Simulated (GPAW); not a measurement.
# YbAl2Si2 (P-3m1) in GPAW: further runs

The runs below take YbAl2Si2 through band structure, equation of state, with LDA.

Everything below comes from runs of GPAW 26.7.0. Logs are shortened: lines on timing, memory, paths and dates and some standing lists are left out, and cuts for length are marked. The log counts tension as positive stress, the text compression.

## (1) The structure

Symmetry: P-3m1, No. 164, trigonal system. The conventional cell has a = 4.149 Å, b = 4.149 Å, c = 7.052 Å, α = 90.00°, β = 90.00°, γ = 120.00°. Yb (site symmetry -3m) has 6 Si at 3.02 Å as nearest neighbours. Si (site symmetry 3m) is surrounded by 4 Al at 2.51 to 2.61 Å. Al (site symmetry 3m) is surrounded by 4 Si at 2.51 to 2.61 Å.

The cell comes from a database or a generator and needn't be the stable form of this composition.

## (2) Band structure, LDA, collinear spin, ferromagnetic start

Input file run.py:

```python
from ase import Atoms
from ase.dft.bandgap import bandgap
from ase.io import write
from ase.units import GPa
from gpaw import GPAW, PW

atoms = Atoms(['Yb', 'Si', 'Si', 'Al', 'Al'],
              cell=[[4.148574456, 0.0, 0.0],
                    [-2.074287228, 3.5927708684, 0.0],
                    [0.0, 0.0, 7.051708]],
              scaled_positions=[[0.0, 0.0, 0.0],
                                [0.3333333333, 0.6666666667, 0.26166],
                                [0.6666666667, 0.3333333333, 0.73834],
                                [0.3333333333, 0.6666666667, 0.63165],
                                [0.6666666667, 0.3333333333, 0.36835]],
              pbc=True)
atoms.set_initial_magnetic_moments([1.0, 0.0, 0.0, 0.0, 0.0])

calc = GPAW(mode=PW(800),
            xc='LDA',
            kpts={'size': (5, 5, 3), 'gamma': True},
            occupations={'name': 'fermi-dirac', 'width': 0.05},
            nbands=37,
            convergence={'density': 1e-05, 'energy': 1e-05},
            maxiter=150,
            txt='gpaw.txt')
atoms.calc = calc
energy = atoms.get_potential_energy()
forces = atoms.get_forces()
stress = atoms.get_stress()
calc.write('gs.gpw')
write('result.traj', atoms)
print(f'Energy: {energy:.6f} eV')
print('Forces (eV/A):')
print(forces.round(4))
print('Stress (GPa):', (stress / GPa).round(3))
print('Moments:', calc.get_magnetic_moments().round(3))
print('Fermi level:', round(calc.get_fermi_level(), 4), 'eV')
print(f'Gap: {bandgap(calc)[0]:.4f} eV, direct: {bandgap(calc, direct=True)[0]:.4f} eV')

path = atoms.cell.bandpath('GMKGALHA,LM,KH', npoints=60, eps=1e-4)
bs_calc = calc.fixed_density(kpts=path, symmetry='off', nbands=58,
                             convergence={'bands': 'CBM+6.0', 'eigenstates': 1e-6}, txt='bands.txt')
bs = bs_calc.band_structure()
bs.write('bs.json')
print(f'Gap on the path: {bandgap(bs_calc)[0]:.4f} eV')
```

Potentials or basis: the program's PAW data sets (release 1.2.1) made for this functional, pw.

Started as:

```console
OMP_NUM_THREADS=1 python run.py
```

gpaw.txt:

```text
__  _  _
 | _ |_)|_||  |
 |__||  | ||/\| - 26.7.0

Input parameters:
  mode=PW(ecut=800.0),
  convergence={'density': 1e-05, 'energy': 1e-05},
  kpts=MonkhorstPack(size=(5, 5, 3), gamma=True),
  maxiter=150,
  nbands=37,
  occupations=Occupations(name='fermi-dirac', width=0.05),
  xc=XC(name='LDA')

Diagonalizing LCAO Hamiltonian
Converting LCAO to pw mode

             Si
         Al

         Si  Al

       Yb

Atoms  # Å, Bohr magnetons
|   | symbol |         x |        y |        z |    initial magnetic moments |
|---|--------|-----------|----------|----------|-----------------------------|
| 0 |     Yb |  0.000000 | 0.000000 | 0.000000 | ( 0.0000,  0.0000,  1.0000) |
| 1 |     Si | -0.000000 | 2.395181 | 1.845150 | ( 0.0000,  0.0000,  0.0000) |
| 2 |     Si |  2.074287 | 1.197590 | 5.206558 | ( 0.0000,  0.0000,  0.0000) |
| 3 |     Al | -0.000000 | 2.395181 | 4.454211 | ( 0.0000,  0.0000,  0.0000) |
| 4 |     Al |  2.074287 | 1.197590 | 2.597497 | ( 0.0000,  0.0000,  0.0000) |

Unit cell  # Å
| periodic |         x |        y |        z |  lengths |     angles |
|----------|-----------|----------|----------|----------|------------|
|      yes |  4.148574 | 0.000000 | 0.000000 | 4.148574 |  90.000000 |
|      yes | -2.074287 | 3.592771 | 0.000000 | 4.148574 |  90.000000 |
|      yes |  0.000000 | 0.000000 | 7.051708 | 7.051708 | 120.000000 |

Number of symmetries: 12
Symmetry operations  # r_c * U_cc + t_c -> r_c
|    | kind |            matrix            |
|----|------|------------------------------|
|  0 |  σ   |  1, 1, 0,  0,-1, 0,  0, 0, 1 |
|  1 |  S6  |  1, 1, 0, -1, 0, 0,  0, 0,-1 |
|  2 |  E   |  1, 0, 0,  0, 1, 0,  0, 0, 1 |
|  3 |  C2  |  1, 0, 0, -1,-1, 0,  0, 0,-1 |
|  4 |  C2  |  0, 1, 0,  1, 0, 0,  0, 0,-1 |
|  5 |  C3  |  0, 1, 0, -1,-1, 0,  0, 0, 1 |
|  6 |  S6  |  0,-1, 0,  1, 1, 0,  0, 0,-1 |
|  7 |  σ   |  0,-1, 0, -1, 0, 0,  0, 0, 1 |
|  8 |  σ   | -1, 0, 0,  1, 1, 0,  0, 0, 1 |
|  9 |  i   | -1, 0, 0,  0,-1, 0,  0, 0,-1 |
| 10 |  C3  | -1,-1, 0,  1, 0, 0,  0, 0, 1 |
| 11 |  C2  | -1,-1, 0,  0, 1, 0,  0, 0,-1 |

BZ-sampling:
  Number of BZ points: 75
  Number of IBZ points: 12

  Monkhorst-Pack size: [5, 5, 3]
  Monkhorst-Pack shift: [0, 0, 0]

K-points  # in reciprocal-cell coordinates
|     |                                coordinates |     weight |
|-----|--------------------------------------------|------------|
|   0 | (  0.00000000,   0.00000000,   0.00000000) | 0.01333333 |
|   1 | (  0.00000000,   0.00000000,   0.33333333) | 0.02666667 |
|   2 | (  0.20000000,   0.00000000,  -0.33333333) | 0.08000000 |
|   3 | (  0.20000000,   0.00000000,   0.00000000) | 0.08000000 |
|   4 | (  0.20000000,   0.00000000,   0.33333333) | 0.08000000 |
|   5 | (  0.40000000,  -0.20000000,   0.00000000) | 0.08000000 |
|   6 | (  0.40000000,  -0.20000000,   0.33333333) | 0.16000000 |
|   7 | (  0.40000000,   0.00000000,  -0.33333333) | 0.08000000 |
|   8 | (  0.40000000,   0.00000000,   0.00000000) | 0.08000000 |
|   9 | (  0.40000000,   0.00000000,   0.33333333) | 0.08000000 |
| ... |                                            |            |
|  11 | (  0.40000000,   0.40000000,   0.33333333) | 0.16000000 |

Plane wave coefficients: 5468
[... 119 lines left out ...]
    width: 0.0500  # eV

poisson solver:
  ecut: 6400.0  # eV

xc functional:
  name: None

convergence criteria:
- Maximum integral of absolute [dens]ity change: 1e-05 electrons / valence electron
- Maximum [total energy] change in last 3 cyles: 1e-05 eV / valence electron
- Maximum integral of absolute [eigenst]ate change: 4e-08 eV^2 / valence electron
maximum number of iterations: 150

SCF iterations
|iter     | |      energy | eigst |  dens |  magmom |
|---------|-|-------------|-------|-------|---------|
|iter:   1| |  -30.119940 | +0.08 |       |  +0.8405|
|iter:   2| |  -28.041364 | -1.96 | -0.91 |  +0.8005|
|iter:   3| |  -29.683147 | -0.25 | -0.94 |  +0.3976|
|iter:   4| |  -25.035234 | -0.35 | -0.49 |  +0.6173|
|iter:   5| |  -23.619661 | -1.05 | -1.15 |  +0.4118|
|iter:   6| |  -23.551103 | -2.56 | -1.50 |  +0.3801|
|iter:   7| |  -23.637216 | -2.56 | -1.69 |  +0.1489|
|iter:   8| |  -23.556335 | -2.69 | -1.58 |  +0.1253|
|iter:   9| |  -23.550485 | -4.53 | -2.31 |  +0.1153|
|iter:  10| |  -23.556655 | -4.44 | -2.72 |  +0.1029|
|iter:  11| |  -23.557729 | -3.31 | -2.37 |  +0.0720|
|iter:  12| |  -23.579243 | -2.89 | -1.94 |  +0.0825|
|iter:  13| |  -23.552759 | -3.52 | -2.05 |  +0.0792|
|iter:  14| |  -23.548468 | -4.10 | -2.69 |  +0.0582|
|iter:  15| |  -23.550593 | -4.66 | -2.54 |  +0.0428|
|iter:  16| |  -23.550928 | -6.09 | -3.07 |  +0.0242|
|iter:  17| |  -23.551079 | -5.91 | -3.11 |  +0.0170|
|iter:  18| |  -23.550895c| -6.42 | -3.45 |  +0.0050|
|iter:  19| |  -23.550926c| -7.17 | -3.83 |  +0.0001|
|iter:  20| |  -23.550895c| -7.80c| -4.16 |  -0.0003|
|iter:  21| |  -23.550895c| -8.66c| -4.41 |  -0.0001|
|iter:  22| |  -23.550901c| -8.89c| -4.78 |  -0.0002|
|iter:  23| |  -23.550903c| -8.69c| -5.33c|  -0.0000|

Converged in 23 steps
Energy contributions relative to reference atoms: (reference = -411224.699179)

Energy contributions:
  Kinetic:         -19.933732
  Coulomb:          22.098526
  Zero:              0.382525
  External:          0.000000
  Xc:              -26.080343
  Entropy:          -0.035758
  Spinorbit:         0.000000
  ----------------------------
  Free energy:     -23.568782
  Extrapolated:    -23.550903

dipole moment: (-9.547834, -16.537333, -32.458636)  # |e|*Ang

Total magnetic moment: (0.000000, 0.000000, -0.000041)

Local magnetic moments
|        x |        y |         z |
|----------|----------|-----------|
| 0.000000 | 0.000000 | -0.000025 |  # Yb   0
| 0.000000 | 0.000000 |  0.000003 |  # Si   1
| 0.000000 | 0.000000 |  0.000003 |  # Si   2
| 0.000000 | 0.000000 |  0.000000 |  # Al   3
| 0.000000 | 0.000000 |  0.000000 |  # Al   4

Fermi level: 6.084
Eigenvalues  # (at kpt = [0.000, 0.000, 0.000])
| band index |      eig [eV] | occ [0-1] |      eig [eV] | occ [0-1] |
|------------|---------------|-----------|---------------|-----------|
|          0 |       -45.195 |     1.000 |       -45.195 |     1.000 |
|        ... |               |           |               |           |
|          8 |         4.683 |     1.000 |         4.683 |     1.000 |
|          9 |         5.546 |     1.000 |         5.546 |     1.000 |
|         10 |         5.552 |     1.000 |         5.552 |     1.000 |
|         11 |         5.552 |     1.000 |         5.552 |     1.000 |
|         12 |         5.710 |     0.999 |         5.710 |     0.999 |
|         13 |         5.768 |     0.998 |         5.768 |     0.998 |
[... 8 lines left out ...]
|         22 |         8.022 |     0.000 |         8.022 |     0.000 |
|         23 |         8.805 |     0.000 |         8.805 |     0.000 |
|        ... |               |           |               |           |
|         36 |        16.056 |     0.000 |        16.057 |     0.000 |

No gap
No difference between direct/indirect transitions

Forces  # eV/Ang
|        x |        y |        z |
|----------|----------|----------|
|  0.00000 |  0.00000 |  0.00000 |  # Yb   0
| -0.00000 |  0.00000 | -0.08711 |  # Si   1
|  0.00000 | -0.00000 |  0.08711 |  # Si   2
|  0.00000 |  0.00000 |  0.08694 |  # Al   3
|  0.00000 |  0.00000 | -0.08694 |  # Al   4

Stress tensor  # eV/Ang^3
|        x |         y |         z |
|----------|-----------|-----------|
| 0.024830 |  0.000000 |  0.000000 |
| 0.000000 |  0.024830 | -0.000000 |
| 0.000000 | -0.000000 |  0.048399 |

# Writing to gs.gpw (mode='')
```

stdout:

```text
Energy: -23.550903 eV
Forces (eV/A):
[[ 0.      0.      0.    ]
 [-0.      0.     -0.0871]
 [ 0.     -0.      0.0871]
 [ 0.      0.      0.0869]
 [ 0.      0.     -0.0869]]
Stress (GPa): [ 3.978  3.978  7.754 -0.     0.     0.   ]
Moments: [-0.  0.  0.  0.  0.]
Fermi level: 6.0842 eV
Gap: 0.0000 eV, direct: 0.0000 eV
Gap on the path: 0.0000 eV
```

bands.txt:

```text
Diagonalizing LCAO Hamiltonian
Converting LCAO to pw mode
convergence criteria:
- Maximum integral of absolute [eigenst]ate change: 1e-06 eV^2 / valence electron
maximum number of iterations: 150

SCF iterations
|iter     | |      energy | eigst |  dens |  magmom |
[... 67 lines left out ...]
         [0.5       , 0.        , 0.375     ],
         [0.5       , 0.        , 0.25      ],
         [0.5       , 0.        , 0.125     ],
         [0.5       , 0.        , 0.        ],
         [0.33333333, 0.33333333, 0.        ],
         [0.33333333, 0.33333333, 0.125     ],
         [0.33333333, 0.33333333, 0.25      ],
         [0.33333333, 0.33333333, 0.375     ],
         [0.33333333, 0.33333333, 0.5       ]])),
  maxiter=150,
  nbands=58,
  occupations=Occupations(name='fermi-dirac', width=0.05),
  symmetry=Symmetry(point_group=False, time_reversal=False),
  xc=XC(name='LDA')
```

Wall time 8.8 min (1 thread of AMD EPYC 7R43 (Zen 3), shared host); peak memory 1.1 GiB.

Results:

```
Free energy             : -23.5688 eV
Pressure                : -5.2 GPa
Largest force           : 0.087 eV/Å
Band gap along the path : none (metal or under the smearing width)
Net moment              : 0.00 μB per cell
```

Forces on the atoms (eV/Å):
```
Yb   0.000  0.000  0.000
Si   0.000  0.000 -0.087
Si   0.000  0.000  0.087
Al   0.000  0.000  0.087
Al   0.000  0.000 -0.087
```

Stress tensor (GPa, compression positive):
```
-3.98  0.00  0.00
 0.00 -3.98  0.00
 0.00  0.00 -7.75
```

Levels at the corners of the path, in eV from the Fermi level:
Spin up:
```
point  band 16  band 17  band 18  band 19  band 20  band 21  band 22  band 23
    Γ    -0.25     0.13     0.52     0.52     1.16     1.18     1.94     1.94
    M    -0.32    -0.31    -0.30    -0.28    -0.26     1.95     2.48     3.86
    K    -0.31    -0.30    -0.30    -0.28     1.05     2.93     2.93     3.58
    Γ    -0.25     0.13     0.52     0.52     1.16     1.18     1.94     1.94
    A    -0.29    -0.25    -0.21    -0.21     0.48     1.69     1.69     2.24
    L    -0.30    -0.30    -0.24    -0.13     0.18     0.66     1.47     1.56
    H    -0.30    -0.28    -0.27    -0.27     1.27     1.27     3.14     3.57
    A    -0.29    -0.25    -0.21    -0.21     0.48     1.69     1.69     2.24
    L    -0.30    -0.30    -0.24    -0.13     0.18     0.66     1.47     1.56
    M    -0.32    -0.31    -0.30    -0.28    -0.26     1.95     2.48     3.86
    K    -0.31    -0.30    -0.30    -0.28     1.05     2.93     2.93     3.58
    H    -0.30    -0.28    -0.27    -0.27     1.27     1.27     3.14     3.57
```
Spin down:
| point | band 15 | band 16 | band 17 | band 18 | band 19 | band 20 | band 21 | band 22 | band 23 | band 24 |
| --- | --- | --- | --- | --- | --- | --- | --- | --- | --- | --- |
| Γ | -0.32 | -0.25 | 0.13 | 0.52 | 0.52 | 1.16 | 1.18 | 1.94 | 1.94 | 2.72 |
| M | -0.33 | -0.32 | -0.31 | -0.30 | -0.28 | -0.26 | 1.95 | 2.48 | 3.86 | 3.86 |
| K | -0.33 | -0.31 | -0.30 | -0.30 | -0.28 | 1.05 | 2.93 | 2.93 | 3.58 | 3.58 |
| Γ | -0.32 | -0.25 | 0.13 | 0.52 | 0.52 | 1.16 | 1.18 | 1.94 | 1.94 | 2.72 |
| A | -0.31 | -0.29 | -0.25 | -0.21 | -0.21 | 0.48 | 1.69 | 1.69 | 2.24 | 3.79 |
| L | -0.31 | -0.30 | -0.30 | -0.24 | -0.13 | 0.18 | 0.66 | 1.47 | 1.56 | 2.75 |
| H | -0.31 | -0.30 | -0.28 | -0.27 | -0.27 | 1.27 | 1.27 | 3.14 | 3.57 | 4.69 |
| A | -0.31 | -0.29 | -0.25 | -0.21 | -0.21 | 0.48 | 1.69 | 1.69 | 2.24 | 3.79 |
| L | -0.31 | -0.30 | -0.30 | -0.24 | -0.13 | 0.18 | 0.66 | 1.47 | 1.56 | 2.75 |
| M | -0.33 | -0.32 | -0.31 | -0.30 | -0.28 | -0.26 | 1.95 | 2.48 | 3.86 | 3.86 |
| K | -0.33 | -0.31 | -0.30 | -0.30 | -0.28 | 1.05 | 2.93 | 2.93 | 3.58 | 3.58 |
| H | -0.31 | -0.30 | -0.28 | -0.27 | -0.27 | 1.27 | 1.27 | 3.14 | 3.57 | 4.69 |

Caveat: one-centre terms of the f shell are cut off; spin-orbit coupling is left out, which moves the levels of the heavy elements; without U or exact exchange the f levels are misplaced, which can close gaps and shift moments and volumes.

## (3) Equation of state, LDA, collinear spin, ferromagnetic start

Input file run.py:

```python
from ase import Atoms
from ase.eos import EquationOfState
from ase.io import Trajectory
from ase.units import GPa
from gpaw import GPAW, PW

atoms = Atoms(['Yb', 'Si', 'Si', 'Al', 'Al'],
              cell=[[4.148574456, 0.0, 0.0],
                    [-2.074287228, 3.5927708684, 0.0],
                    [0.0, 0.0, 7.051708]],
              scaled_positions=[[0.0, 0.0, 0.0],
                                [0.3333333333, 0.6666666667, 0.26166],
                                [0.6666666667, 0.3333333333, 0.73834],
                                [0.3333333333, 0.6666666667, 0.63165],
                                [0.6666666667, 0.3333333333, 0.36835]],
              pbc=True)
atoms.set_initial_magnetic_moments([1.0, 0.0, 0.0, 0.0, 0.0])

traj = Trajectory('eos.traj', 'w')
volumes, energies = [], []
for x in [0.94, 0.96, 0.98, 1.0, 1.02, 1.04, 1.06]:
    a = atoms.copy()
    a.set_cell(atoms.cell * x**(1 / 3), scale_atoms=True)
    calc = GPAW(mode=PW(800),
                xc='LDA',
                kpts={'size': (5, 5, 3), 'gamma': True},
                occupations={'name': 'fermi-dirac', 'width': 0.05},
                nbands=37,
                convergence={'density': 1e-05, 'energy': 1e-05},
                maxiter=150,
                txt=f'eos-{x:.2f}.txt')
    a.calc = calc
    energies.append(a.get_potential_energy(force_consistent=True))
    volumes.append(a.get_volume())
    p = -a.get_stress()[:3].mean() / GPa
    calc.write(f'eos-{x:.2f}.gpw')
    traj.write(a)
    print(f'{x:.2f} {volumes[-1]:10.4f} A^3 {energies[-1]:14.6f} eV {p:9.3f} GPa', flush=True)

v0, e0, B = EquationOfState(volumes, energies, eos='birchmurnaghan').fit()
print(f'V0 = {v0:.4f} A^3, E0 = {e0:.6f} eV, B0 = {B / GPa:.2f} GPa')
```

Potentials or basis: the program's PAW data sets (release 1.2.1) made for this functional, pw.

Started as:

```console
OMP_NUM_THREADS=1 python run.py
```

Run time: 20 min. Hardware: 1 thread of AMD EPYC 7R43 (Zen 3), shared host; peak memory 0.65 GiB.

The run converged. Its results:

* Equilibrium volume: 19.48 Å³/atom (rough: see the caveat)
* Bulk modulus at fixed shape and positions: 80 GPa (rough)

Energy against volume, from the lowest point:
```csv
volume (Å³/atom),energy (meV/atom)
19.760,0.00
20.180,5.00
20.601,13.75
21.021,25.86
21.441,40.96
21.862,58.74
22.282,78.87
```

Caveat: one-centre terms of the f shell are cut off; the minimum lies near or beyond the end of the volumes run; the cell was scaled at fixed shape and fractional positions, which overstates the stiffness of a crystal with free parameters, most of all of layers and chains; spin-orbit coupling is left out, which moves the levels of the heavy elements; without U or exact exchange the f levels are misplaced, which can close gaps and shift moments and volumes.
